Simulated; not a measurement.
# ClF3H2O2W: one molecule under many settings

Aim: run ClF3H2O2W under a spread of inputs, and see what each costs and gives.

Method: the settings change from run to run; program: unnamed code, Gaussian basis.

1 further run of the same task is left out (for a known fault of the program).

## (1) The relaxed structure

The geometry comes from an earlier relaxation with PBE0-D4 in a triple-zeta def2 set; it is a stationary point, not always the lowest conformer. W takes a core potential in def2 sets; no spin-orbit term is included.

9 atoms, charge 0, spin multiplicity 1.

Atoms are counted from 1 here; the program's logs count them from 0.

Bond lengths: O1–W2 1.851 Å, O1–H8 0.961 Å, W2–O3 1.851 Å, W2–F4 1.857 Å, W2–F5 1.857 Å, W2–F6 1.900 Å, W2–Cl7 2.272 Å, O3–H9 0.961 Å. Angles: W2–O1–H8 129.9°, O1–W2–O3 164.3°, O1–W2–F4 90.2°, O1–W2–F5 90.2°, O1–W2–F6 82.1°, O1–W2–Cl7 97.9°, O3–W2–F4 90.2°, O3–W2–F5 90.2°, O3–W2–F6 82.1°, O3–W2–Cl7 97.9°, F4–W2–F5 177.6°, F4–W2–F6 91.2°, F4–W2–Cl7 88.8°, F5–W2–F6 91.2°, F5–W2–Cl7 88.8°, F6–W2–Cl7 180.0°, W2–O3–H9 129.9°.

## (2) BHLYP/def2-TZVP

Options: unrestricted orbitals, a grid of angular degree 23, relativity set to scalar.

The input, in.yaml:

```yaml
crystal:
  periodic: [false, false, false]
  atoms:
    - {symbol: O, position_ang: [-1.613375, -0.042024, 0.870357]}
    - {symbol: W, position_ang: [-0.030574, -0.231215, -0.070528]}
    - {symbol: O, position_ang: [1.615836, 0.060258, -0.864709]}
    - {symbol: F, position_ang: [-0.883833, 0.316232, -1.626267]}
    - {symbol: F, position_ang: [0.812961, -0.851787, 1.462884]}
    - {symbol: F, position_ang: [0.208177, 1.571784, 0.480037]}
    - {symbol: Cl, position_ang: [-0.315917, -2.386704, -0.728869]}
    - {symbol: H, position_ang: [-1.959994, 0.716340, 1.347220]}
    - {symbol: H, position_ang: [2.166719, 0.847126, -0.870125]}
basis:
  gaussian: {orbitals: def2-TZVP, final_grid: {core_spheres: 8, valence_spheres: 7, degree: 23}}
magnetization: {spin_polarized: true, initial_magnetization: 0}
hamiltonian: {xc: {name: BHLYP}, pseudopotentials: {relativity: scalar}}
```

The run is started by

```bash
> dft run in.yaml --threads 4 --pin off --events-out ev --progress --plain --max-ram 11315MiB
```

The log of the run:

```text
Functional definition: BHLYP
  name "BHLYP"
  cite "Becke, J. Chem. Phys. 98, 1372 (1993) doi:10.1063/1.464304"
  cite "Becke, Phys. Rev. A 38, 3098 (1988) doi:10.1103/PhysRevA.38.3098"
  cite "Lee, Yang & Parr, Phys. Rev. B 37, 785 (1988) doi:10.1103/PhysRevB.37.785"
  parameter a = 0.5
  exchange = (1 - a)*b88_x + a*exact_x
  correlation = lyp_c
1719 factors; their error is unknown
mean field evaluation 1: about -26657.4949 eV, gradient 6.9e1 eV
mean field evaluation 2: about -26590.9030 eV, gradient 1.6e2 eV
mean field evaluation 4: about -26672.6360 eV, gradient 6.1e0 eV
mean field evaluation 8: about -26672.7737 eV, gradient 3.1e-1 eV
mean field evaluation 16: about -26672.9718 eV, gradient 3.4e-3 eV
mean field -26672.97177969 eV, -980.2136333139 hartree, gradient 1.5e-5 eV, S^2 0.000000; 0 other end points of the search recorded, 0 dependent functions left out
reference -26672.97196367 eV, -980.2136400751 hartree; 38, 38 occupied and 206, 206 virtual orbitals, 1719 factors
Total energy: -26672.97196367 eV, -980.2136400751 hartree
Relativity: scalar
```

Run time: 8 s. Hardware: 4 threads of Arm Neoverse V2, shared host; peak memory 1 GiB.

⟨S²⟩ 0.000.

## (3) RPBE/def2-SVP

Set apart from the defaults: charge +1, multiplicity 2, D3(BJ) with three-body dispersion.

in.yaml: that of step 2 with these lines changed.

```diff
@@ -13,4 +13,6 @@
 basis:
-  gaussian: {orbitals: def2-TZVP, final_grid: {core_spheres: 8, valence_spheres: 7, degree: 23}}
-magnetization: {spin_polarized: true, initial_magnetization: 0}
-hamiltonian: {xc: {name: BHLYP}, pseudopotentials: {relativity: scalar}}
+  gaussian: {orbitals: def2-SVP}
+total_charge: 1
+magnetization: {spin_polarized: true, initial_magnetization: 1}
+hamiltonian: {xc: {name: RPBE}, dispersion: d3bjatm}
+output: {forces: true}
```

Launched as before.

The log of the run (excerpt; [...] marks lines left out):

```text
Functional definition: RPBE
  name "RPBE"
  cite "Hammer, Hansen & Nørskov, Phys. Rev. B 59, 7413 (1999) doi:10.1103/PhysRevB.59.7413"
  cite "Perdew, Burke & Ernzerhof, Phys. Rev. Lett. 77, 3865 (1996) doi:10.1103/PhysRevLett.77.3865"
[...]
1348 factors; their error is unknown
[...]
mean field -26607.55993592 eV, -977.8097923932 hartree, gradient 2.8e-8 eV, S^2 0.756017; 10 other end points of the search recorded, 0 dependent functions left out
[...]
reference -26607.56001013 eV, -977.8097951204 hartree; 38, 37 occupied and 92, 93 virtual orbitals, 1348 factors
Total energy: -26609.33656906 eV, -977.8750824568 hartree
Atom 0 at    -1.613375    -0.042024     0.870357 Å, force    -0.249088    -0.374729    -0.004502 eV/Å
Atom 1 at    -0.030574    -0.231215    -0.070528 Å, force     0.031928     0.244765     0.074307 eV/Å
Atom 2 at     1.615836     0.060258    -0.864709 Å, force     0.151932    -0.361926    -0.219816 eV/Å
Atom 3 at    -0.883833     0.316232    -1.626267 Å, force    -0.169390    -0.011586    -0.315963 eV/Å
Atom 4 at     0.812961    -0.851787     1.462884 Å, force     0.138517    -0.223676     0.244504 eV/Å
Atom 5 at     0.208177     1.571784     0.480037 Å, force     0.048095     0.362827     0.110871 eV/Å
Atom 6 at    -0.315917    -2.386704    -0.728869 Å, force    -0.170619    -1.289318    -0.393662 eV/Å
Atom 7 at    -1.959994     0.716340     1.347220 Å, force    -0.804595     0.797870     0.743216 eV/Å
Atom 8 at     2.166719     0.847126    -0.870125 Å, force     1.023220     0.855773    -0.238955 eV/Å
Dipole moment:     0.011386     0.086768     0.026378 e Å
```

Run time: 22 s. Hardware: 4 threads of Arm Neoverse V2, shared host; peak memory 0.37 GiB.

Largest force 1.359 eV/Å, ⟨S²⟩ 0.756.

## (4) B2GP-PLYP/def2-SVPD

This run has atoms shaken by 0.08 Å, relativity set to none, high accuracy.

The input, in.yaml:

```yaml
crystal:
  periodic: [false, false, false]
  atoms:
    - {symbol: O, position_ang: [-1.588918, -0.003833, 0.741197]}
    - {symbol: W, position_ang: [0.075717, -0.250506, -0.097629]}
    - {symbol: O, position_ang: [1.649043, 0.146227, -0.857553]}
    - {symbol: F, position_ang: [-0.906262, 0.310283, -1.559511]}
    - {symbol: F, position_ang: [0.918353, -0.819952, 1.533992]}
    - {symbol: F, position_ang: [0.252861, 1.638482, 0.332679]}
    - {symbol: Cl, position_ang: [-0.194993, -2.338725, -0.753163]}
    - {symbol: H, position_ang: [-1.957941, 0.753509, 1.352555]}
    - {symbol: H, position_ang: [2.276793, 0.897838, -0.860321]}
basis:
  gaussian: {orbitals: def2-SVPD}
hamiltonian: {xc: {name: B2GP-PLYP}, pseudopotentials: {relativity: none}}
accuracy: high
```

Same command.

The log of the run (excerpt; [...] marks lines left out):

```text
Functional definition: B2GP-PLYP
  name "B2GP-PLYP"
  cite "Karton, Tarnopolsky, Lamère, Schatz & Martin, J. Phys. Chem. A 112, 12868 (2008) doi:10.1021/jp801805p"
  cite "Becke, Phys. Rev. A 38, 3098 (1988) doi:10.1103/PhysRevA.38.3098"
  cite "Lee, Yang & Parr, Phys. Rev. B 37, 785 (1988) doi:10.1103/PhysRevB.37.785"
[...]
3892 factors; integrals over basis functions are off by at most 3.7e-9 eV
[...]
mean field -26579.51429010 eV, -976.7791339194 hartree, gradient 8.2e-8 eV, S^2 0.000000; 0 other end points of the search recorded, 0 dependent functions left out
10 core orbitals not correlated: weight in the atoms' cores, before any rotation towards them, 1.000 or more for the frozen orbitals, at most 0.000 for the correlated occupied ones
reference -26579.51431184 eV, -976.7791347181 hartree; 28, 28 occupied and 155, 155 virtual orbitals, 3892 factors
second order -49.56673369 eV of doubles, -0.00000000 eV of singles
Total energy: -26597.35833597 eV, -977.4348905097 hartree
```

It took 21 s on 4 threads of Arm Neoverse V2, shared host; peak memory 1.3 GiB.

## (5) revPBE0/def2-mTZVPP

Options: unrestricted orbitals.

The input, in.yaml:

```yaml
crystal:
  periodic: [false, false, false]
  atoms:
    - {symbol: O, position_ang: [-1.613375, -0.042024, 0.870357]}
    - {symbol: W, position_ang: [-0.030574, -0.231215, -0.070528]}
    - {symbol: O, position_ang: [1.615836, 0.060258, -0.864709]}
    - {symbol: F, position_ang: [-0.883833, 0.316232, -1.626267]}
    - {symbol: F, position_ang: [0.812961, -0.851787, 1.462884]}
    - {symbol: F, position_ang: [0.208177, 1.571784, 0.480037]}
    - {symbol: Cl, position_ang: [-0.315917, -2.386704, -0.728869]}
    - {symbol: H, position_ang: [-1.959994, 0.716340, 1.347220]}
    - {symbol: H, position_ang: [2.166719, 0.847126, -0.870125]}
basis:
  gaussian: {orbitals: def2-mTZVPP}
magnetization: {spin_polarized: true, initial_magnetization: 0}
hamiltonian: {xc: {name: revPBE0}}
output: {forces: true}
```

The command is unchanged.

The log of the run (excerpt; [...] marks lines left out):

```text
Functional definition: revPBE0
  name "revPBE0"
  cite "Zhang & Yang, Phys. Rev. Lett. 80, 890 (1998) doi:10.1103/PhysRevLett.80.890"
  cite "Adamo & Barone, J. Chem. Phys. 110, 6158 (1999) doi:10.1063/1.478522"
  cite "Perdew, Burke & Ernzerhof, Phys. Rev. Lett. 77, 3865 (1996) doi:10.1103/PhysRevLett.77.3865"
[...]
1571 factors; their error is unknown
[...]
mean field -26629.13859524 eV, -978.6027934968 hartree, gradient 1.8e-5 eV, S^2 0.000000; 0 other end points of the search recorded, 0 dependent functions left out
[...]
reference -26629.13862738 eV, -978.6027946776 hartree; 38, 38 occupied and 155, 155 virtual orbitals, 1571 factors
Total energy: -26629.13862738 eV, -978.6027946776 hartree
Atom 0 at    -1.613375    -0.042024     0.870357 Å, force    -0.524853     0.011020     0.292408 eV/Å
Atom 1 at    -0.030574    -0.231215    -0.070528 Å, force    -0.008842    -0.067526    -0.020832 eV/Å
Atom 2 at     1.615836     0.060258    -0.864709 Å, force     0.532121     0.044578    -0.275452 eV/Å
Atom 3 at    -0.883833     0.316232    -1.626267 Å, force    -0.282354     0.173771    -0.515207 eV/Å
Atom 4 at     0.812961    -0.851787     1.462884 Å, force     0.277356    -0.211718     0.503676 eV/Å
Atom 5 at     0.208177     1.571784     0.480037 Å, force     0.061231     0.463209     0.141443 eV/Å
Atom 6 at    -0.315917    -2.386704    -0.728869 Å, force    -0.071661    -0.541418    -0.165167 eV/Å
Atom 7 at    -1.959994     0.716340     1.347220 Å, force     0.019773     0.064431     0.013508 eV/Å
Atom 8 at     2.166719     0.847126    -0.870125 Å, force    -0.002772     0.063653     0.025623 eV/Å
Dipole moment:     0.042048     0.318451     0.097171 e Å
```

Wall time 8.5 s (4 threads of Arm Neoverse V2, shared host); peak memory 0.88 GiB.

Largest force 0.613 eV/Å, dipole 1.61 D, ⟨S²⟩ 0.000.

## (6) BHLYP/def2-mTZVP

Options: a grid of angular degree 23.

in.yaml: that of step 5 with these lines changed.

```diff
@@ -13,5 +13,3 @@
 basis:
-  gaussian: {orbitals: def2-mTZVPP}
-magnetization: {spin_polarized: true, initial_magnetization: 0}
-hamiltonian: {xc: {name: revPBE0}}
-output: {forces: true}
+  gaussian: {orbitals: def2-mTZVP, final_grid: {core_spheres: 8, valence_spheres: 7, degree: 23}}
+hamiltonian: {xc: {name: BHLYP}}
```

The command is unchanged.

The log of the run:

```text
Functional definition: BHLYP
  name "BHLYP"
  cite "Becke, J. Chem. Phys. 98, 1372 (1993) doi:10.1063/1.464304"
  cite "Becke, Phys. Rev. A 38, 3098 (1988) doi:10.1103/PhysRevA.38.3098"
  cite "Lee, Yang & Parr, Phys. Rev. B 37, 785 (1988) doi:10.1103/PhysRevB.37.785"
  parameter a = 0.5
  exchange = (1 - a)*b88_x + a*exact_x
  correlation = lyp_c
1589 factors; their error is unknown
mean field evaluation 1: about -26611.3629 eV, gradient 9.8e1 eV
mean field evaluation 2: about -26542.3571 eV, gradient 2.3e2 eV
mean field evaluation 4: about -26626.9180 eV, gradient 9.5e0 eV
mean field evaluation 8: about -26627.0767 eV, gradient 2.5e-1 eV
mean field evaluation 16: about -26627.3251 eV, gradient 3.5e-4 eV
mean field -26627.32510732 eV, -978.5361490447 hartree, gradient 3.3e-5 eV, S^2 0.000000; 0 other end points of the search recorded, 0 dependent functions left out
reference -26627.32529302 eV, -978.5361558693 hartree; 38, 38 occupied and 131, 131 virtual orbitals, 1589 factors
Total energy: -26627.32529302 eV, -978.5361558693 hartree
```

It took 2.1 s on 4 threads of Arm Neoverse V2, shared host; peak memory 0.41 GiB.

## (7) MP2/def2-SVP

Set apart from the defaults: atoms shaken by 0.03 Å, a grid of angular degree 11, finite nuclei.

The input, in.yaml:

```yaml
crystal:
  periodic: [false, false, false]
  atoms:
    - {symbol: O, position_ang: [-1.642260, -0.097580, 0.855604]}
    - {symbol: W, position_ang: [-0.067011, -0.255566, -0.095157]}
    - {symbol: O, position_ang: [1.622281, 0.053640, -0.912725]}
    - {symbol: F, position_ang: [-0.875526, 0.345035, -1.633689]}
    - {symbol: F, position_ang: [0.869729, -0.850622, 1.470106]}
    - {symbol: F, position_ang: [0.146723, 1.495035, 0.414619]}
    - {symbol: Cl, position_ang: [-0.331673, -2.396499, -0.710206]}
    - {symbol: H, position_ang: [-1.986030, 0.686022, 1.302202]}
    - {symbol: H, position_ang: [2.204411, 0.855193, -0.873989]}
basis:
  gaussian: {orbitals: def2-SVP, final_grid: {core_spheres: 5, valence_spheres: 4, degree: 11}, nuclear_model: gaussian}
hamiltonian: {xc: {name: HF}}
correlation: {method: mp2}
```

Launched as before.

The log of the run:

```text
Functional definition: HF
  name "HF"
  cite "Fock, Z. Phys. 61, 126 (1930) doi:10.1007/BF01340294"
  parent pbe
  exchange = exact_x
  correlation = 0
1213 factors; integrals over basis functions are off by at most 1.5e-3 eV
mean field evaluation 1: about -26512.7842 eV, gradient 7.8e1 eV
mean field evaluation 2: about -26513.0230 eV, gradient 7.8e1 eV
mean field evaluation 4: about -26524.0921 eV, gradient 6.6e0 eV
mean field evaluation 8: about -26524.2255 eV, gradient 8.0e-1 eV
mean field evaluation 16: about -26524.2279 eV, gradient 2.0e-6 eV
mean field -26524.22790114 eV, -974.7473965994 hartree, gradient 2.0e-6 eV, S^2 0.000000; 0 other end points of the search recorded, 0 dependent functions left out
10 core orbitals not correlated: weight in the atoms' cores, before any rotation towards them, 1.000 or more for the frozen orbitals, at most 0.000 for the correlated occupied ones
reference -26524.22790114 eV, -974.7473965994 hartree; 28, 28 occupied and 92, 92 virtual orbitals, 1213 factors
second order -39.82552732 eV of doubles, -0.00000000 eV of singles
Total energy: -26564.05342846 eV, -976.2109577337 hartree
```

Wall time 1.2 s (4 threads of Arm Neoverse V2, shared host); peak memory 0.28 GiB.

## (8) BHLYP/def2-mTZVP

Options: multiplicity 3, D3(BJ) dispersion.

The input, in.yaml:

```yaml
crystal:
  periodic: [false, false, false]
  atoms:
    - {symbol: O, position_ang: [-1.613375, -0.042024, 0.870357]}
    - {symbol: W, position_ang: [-0.030574, -0.231215, -0.070528]}
    - {symbol: O, position_ang: [1.615836, 0.060258, -0.864709]}
    - {symbol: F, position_ang: [-0.883833, 0.316232, -1.626267]}
    - {symbol: F, position_ang: [0.812961, -0.851787, 1.462884]}
    - {symbol: F, position_ang: [0.208177, 1.571784, 0.480037]}
    - {symbol: Cl, position_ang: [-0.315917, -2.386704, -0.728869]}
    - {symbol: H, position_ang: [-1.959994, 0.716340, 1.347220]}
    - {symbol: H, position_ang: [2.166719, 0.847126, -0.870125]}
basis:
  gaussian: {orbitals: def2-mTZVP}
magnetization: {spin_polarized: true, initial_magnetization: 2}
hamiltonian: {xc: {name: BHLYP}, dispersion: d3bj}
```

Same command.

The log of the run:

```text
Functional definition: BHLYP
  name "BHLYP"
  cite "Becke, J. Chem. Phys. 98, 1372 (1993) doi:10.1063/1.464304"
  cite "Becke, Phys. Rev. A 38, 3098 (1988) doi:10.1103/PhysRevA.38.3098"
  cite "Lee, Yang & Parr, Phys. Rev. B 37, 785 (1988) doi:10.1103/PhysRevB.37.785"
  parameter a = 0.5
  exchange = (1 - a)*b88_x + a*exact_x
  correlation = lyp_c
1589 factors; their error is unknown
mean field evaluation 1: about -26609.0125 eV, gradient 6.6e1 eV
mean field evaluation 2: about -26545.4779 eV, gradient 1.4e2 eV
mean field evaluation 4: about -26622.6785 eV, gradient 8.0e0 eV
mean field evaluation 8: about -26622.8962 eV, gradient 2.8e-1 eV
mean field evaluation 16: about -26623.1477 eV, gradient 4.3e-2 eV
mean field evaluation 32: about -26623.4570 eV, gradient 1.8e-6 eV
mean field -26623.45703644 eV, -978.3940000619 hartree, gradient 1.8e-6 eV, S^2 2.009309; 6 other end points of the search recorded, 0 dependent functions left out
reference -26623.45722055 eV, -978.3940068277 hartree; 39, 37 occupied and 130, 132 virtual orbitals, 1589 factors
Total energy: -26623.84046813 eV, -978.4080909165 hartree
```

Wall time 27 s (4 threads of Arm Neoverse V2, shared host); peak memory 1.1 GiB.

⟨S²⟩ 2.009.

## (9) The runs in one table

| level | charge | multiplicity | geometry | functions | energy (eV) | time |
| --- | --- | --- | --- | --- | --- | --- |
| BHLYP/def2-TZVP | 0 | 1 | relaxed | 244 | -26672.972 | 8 s |
| RPBE/def2-SVP | 1 | 2 | relaxed | 130 | -26609.337 | 22 s |
| B2GP-PLYP/def2-SVPD | 0 | 1 | shaken | 193 | -26597.358 | 21 s |
| revPBE0/def2-mTZVPP | 0 | 1 | relaxed | 193 | -26629.139 | 8.5 s |
| BHLYP/def2-mTZVP | 0 | 1 | relaxed | 169 | -26627.325 | 2.1 s |
| MP2/def2-SVP | 0 | 1 | shaken | 130 | -26564.053 | 1.2 s |
| BHLYP/def2-mTZVP | 0 | 3 | relaxed | 169 | -26623.840 | 27 s |

## (10) What came out

```
                                         quantity                   value
                                             runs                       7
                                         quickest     MP2/def2-SVP, 1.2 s
                                          slowest  BHLYP/def2-mTZVP, 27 s
spread of total energies, same state and geometry                 45.6 eV
```

Run time spans a factor of 23, from MP2/def2-SVP to BHLYP/def2-mTZVP. The jobs differ in tasks and options as well as level. The totals spread over 46 eV; they can't be compared across methods or bases. Some of these runs are scalar-relativistic and others not, which shifts the totals of all-electron atoms past neon by eV; core potentials, where a basis has them, take the core out of the total altogether. At the PBE0-D4/def2-TZVP geometry and in the same state, runs without warnings or point charges leave forces up to 0.61 eV/Å (revPBE0/def2-mTZVPP).
